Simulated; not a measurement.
# C3H5NSi: one molecule under many settings, part 2 of 2

Gaussian basis; the settings change from run to run. Earlier steps stand in the parts before.

## (9) B3LYP/cc-pVTZ

Options: coordinates scaled by 0.92, a point charge of 2.00 e beside it.

Contents of in.yaml:

```yaml
crystal:
  periodic: [false, false, false]
  atoms:
    - {symbol: Si, position_ang: [-1.442754, -0.410070, 0.209410]}
    - {symbol: C, position_ang: [0.163500, -0.307009, 0.746620]}
    - {symbol: C, position_ang: [1.032850, 0.190368, 0.055825]}
    - {symbol: C, position_ang: [1.603337, 0.757635, -0.932937]}
    - {symbol: N, position_ang: [2.313919, 0.504738, -0.032187]}
    - {symbol: H, position_ang: [-2.300873, 0.259704, 1.041083]}
    - {symbol: H, position_ang: [-1.875720, -1.708248, 0.146152]}
    - {symbol: H, position_ang: [-1.523289, 0.141199, -1.041575]}
    - {symbol: H, position_ang: [0.435299, -0.652795, 1.644521]}
    - {symbol: H, position_ang: [1.670184, 1.177465, -1.834245]}
basis:
  gaussian: {orbitals: cc-pVTZ, point_charges: [{charge: 2.00, position_ang: [5.158, 0.390, 0.749]}]}
hamiltonian: {xc: {name: B3LYP}}
```

Run with:

```sh
> dft run in.yaml --threads 2 --pin off --events-out ev --progress --plain --max-ram 4352MiB
```

The program printed:

```text
Functional definition: B3LYP
  name "B3LYP"
  cite "Stephens, Devlin, Chabalowski & Frisch, J. Phys. Chem. 98, 11623 (1994) doi:10.1021/j100096a001"
  cite "Becke, Phys. Rev. A 38, 3098 (1988) doi:10.1103/PhysRevA.38.3098"
  cite "Lee, Yang & Parr, Phys. Rev. B 37, 785 (1988) doi:10.1103/PhysRevB.37.785"
  cite "Vosko, Wilk & Nusair, Can. J. Phys. 58, 1200 (1980) doi:10.1139/p80-159"
  parameter a0 = 0.2
  parameter ax = 0.72
  parameter ac = 0.81
  exchange = (1 - a0 - ax)*slater_x + ax*b88_x + a0*exact_x
  correlation = (1 - ac)*vwn_rpa_c + ac*lyp_c
1251 factors; their error is unknown
mean field evaluation 1: about -12548.5314 eV, gradient 6.9e1 eV
mean field evaluation 2: about -12540.7515 eV, gradient 8.9e1 eV
mean field evaluation 4: about -12558.4883 eV, gradient 7.9e0 eV
mean field evaluation 8: about -12558.6232 eV, gradient 1.6e-1 eV
mean field evaluation 16: about -12558.6380 eV, gradient 3.6e-5 eV
mean field -12558.63795681 eV, -461.5214323624 hartree, gradient 3.6e-5 eV, S^2 0.000000; 0 other end points of the search recorded, 0 dependent functions left out
reference -12558.63822359 eV, -461.5214421661 hartree; 22, 22 occupied and 202, 202 virtual orbitals, 1251 factors
Total energy: -12558.63822359 eV, -461.5214421661 hartree
```

Wall time 3.8 s (2 threads of Arm Neoverse V1, shared host).

## (10) B3LYP5/def2-mTZVPP

Set apart from the defaults: atoms shaken by 0.08 Å, the search for lower states set to full.

Contents of in.yaml:

```yaml
crystal:
  periodic: [false, false, false]
  atoms:
    - {symbol: Si, position_ang: [-1.456891, -0.421934, 0.236107]}
    - {symbol: C, position_ang: [0.094361, -0.295101, 0.860365]}
    - {symbol: C, position_ang: [1.212252, 0.214391, -0.122119]}
    - {symbol: C, position_ang: [1.810530, 0.870230, -0.921021]}
    - {symbol: N, position_ang: [2.443259, 0.474870, -0.155316]}
    - {symbol: H, position_ang: [-2.548573, 0.420381, 0.978863]}
    - {symbol: H, position_ang: [-1.851811, -1.806365, 0.107812]}
    - {symbol: H, position_ang: [-1.635621, 0.198300, -1.209069]}
    - {symbol: H, position_ang: [0.392363, -0.742596, 1.762969]}
    - {symbol: H, position_ang: [1.822109, 1.226216, -2.100272]}
basis:
  gaussian: {orbitals: def2-mTZVPP}
hamiltonian: {xc: {name: B3LYP5}}
scf: {lower_state_search: full}
output: {forces: true}
```

Same command.

The program printed:

```text
Functional definition: B3LYP5
  name "B3LYP5"
  cite "Stephens, Devlin, Chabalowski & Frisch, J. Phys. Chem. 98, 11623 (1994) doi:10.1021/j100096a001"
  cite "Becke, Phys. Rev. A 38, 3098 (1988) doi:10.1103/PhysRevA.38.3098"
  cite "Lee, Yang & Parr, Phys. Rev. B 37, 785 (1988) doi:10.1103/PhysRevB.37.785"
  cite "Vosko, Wilk & Nusair, Can. J. Phys. 58, 1200 (1980) doi:10.1139/p80-159"
  parameter a0 = 0.2
  parameter ax = 0.72
  parameter ac = 0.81
  exchange = (1 - a0 - ax)*slater_x + ax*b88_x + a0*exact_x
  correlation = (1 - ac)*vwn5_c + ac*lyp_c
1227 factors; integrals over basis functions are off by at most 1.5e-3 eV
mean field evaluation 1: about -12539.4967 eV, gradient 6.4e1 eV
mean field evaluation 2: about -12539.7925 eV, gradient 6.3e1 eV
mean field evaluation 4: about -12548.3882 eV, gradient 1.1e1 eV
mean field evaluation 8: about -12548.6411 eV, gradient 1.1e0 eV
mean field evaluation 16: about -12548.6440 eV, gradient 1.8e-4 eV
mean field -12548.64401138 eV, -461.1541616417 hartree, gradient 1.5e-5 eV, S^2 0.000000; 0 other end points of the search recorded, 0 dependent functions left out
the calculation of the forces begins
reference -12548.64427066 eV, -461.1541711700 hartree; 22, 22 occupied and 111, 111 virtual orbitals, 1227 factors
Total energy: -12548.64427066 eV, -461.1541711700 hartree
Atom 0 at    -1.456891    -0.421934     0.236107 Å, force    -5.233260     1.599718    -2.660350 eV/Å
Atom 1 at     0.094361    -0.295101     0.860365 Å, force     8.005000     2.910865    -3.841732 eV/Å
Atom 2 at     1.212252     0.214391    -0.122119 Å, force   -17.907880   -10.009122    14.518251 eV/Å
Atom 3 at     1.810530     0.870230    -0.921021 Å, force    -8.949521    15.580332   -30.966208 eV/Å
Atom 4 at     2.443259     0.474870    -0.155316 Å, force    22.237968    -7.426894    17.863431 eV/Å
Atom 5 at    -2.548573     0.420381     0.978863 Å, force     0.720195    -0.857397    -0.220069 eV/Å
Atom 6 at    -1.851811    -1.806365     0.107812 Å, force    -0.569145    -0.727639     0.071032 eV/Å
Atom 7 at    -1.635621     0.198300    -1.209069 Å, force     0.479847    -0.549282     1.087925 eV/Å
Atom 8 at     0.392363    -0.742596     1.762969 Å, force     0.878505    -0.427487     0.959147 eV/Å
Atom 9 at     1.822109     1.226216    -2.100272 Å, force     0.338293    -0.093094     3.188573 eV/Å
Dipole moment:     0.480903     0.227567    -0.374510 e Å
```

Wall time 3.3 s (2 threads of Arm Neoverse V1, shared host).

Largest force 35.801 eV/Å, dipole 3.13 D.

## (11) The runs in one table

```
               level  charge  multiplicity              geometry  functions  energy (eV)     time
      B3LYP5/cc-pVTZ       1             2               relaxed        224   -12545.894    8.5 s
      revPBE/pcseg-2       0             1                scaled        224   -12546.631    3.6 s
          BLYP/6-31G       0             3               relaxed         59   -12547.965      8 s
LC-wPBE/ANO-RCC-VTZP       0             1                shaken        224   -12571.318      8 s
   HSE06/aug-cc-pVTZ      -1             2               relaxed        349   -12549.238  4.7 min
     B97/aug-cc-pVDZ      -1             2                scaled        164   -12545.819     30 s
       BHLYP/cc-pVDZ      -1             2               relaxed         99   -12553.026      4 s
       B3LYP/cc-pVTZ       0             1  scaled, point charge        224   -12558.638    3.8 s
  B3LYP5/def2-mTZVPP       0             1                shaken        133   -12548.644    3.3 s
```

## (12) Summary of results

This closing draws on all 2 parts.

```
quantity                       value
    runs                           9
quickest   B3LYP5/def2-mTZVPP, 3.3 s
 slowest  HSE06/aug-cc-pVTZ, 4.7 min
```

The runs differ in state or geometry as well as level, so their energies can't be set against each other. Run time spans a factor of 86, from B3LYP5/def2-mTZVPP to HSE06/aug-cc-pVTZ. The jobs differ in tasks and options as well as level.
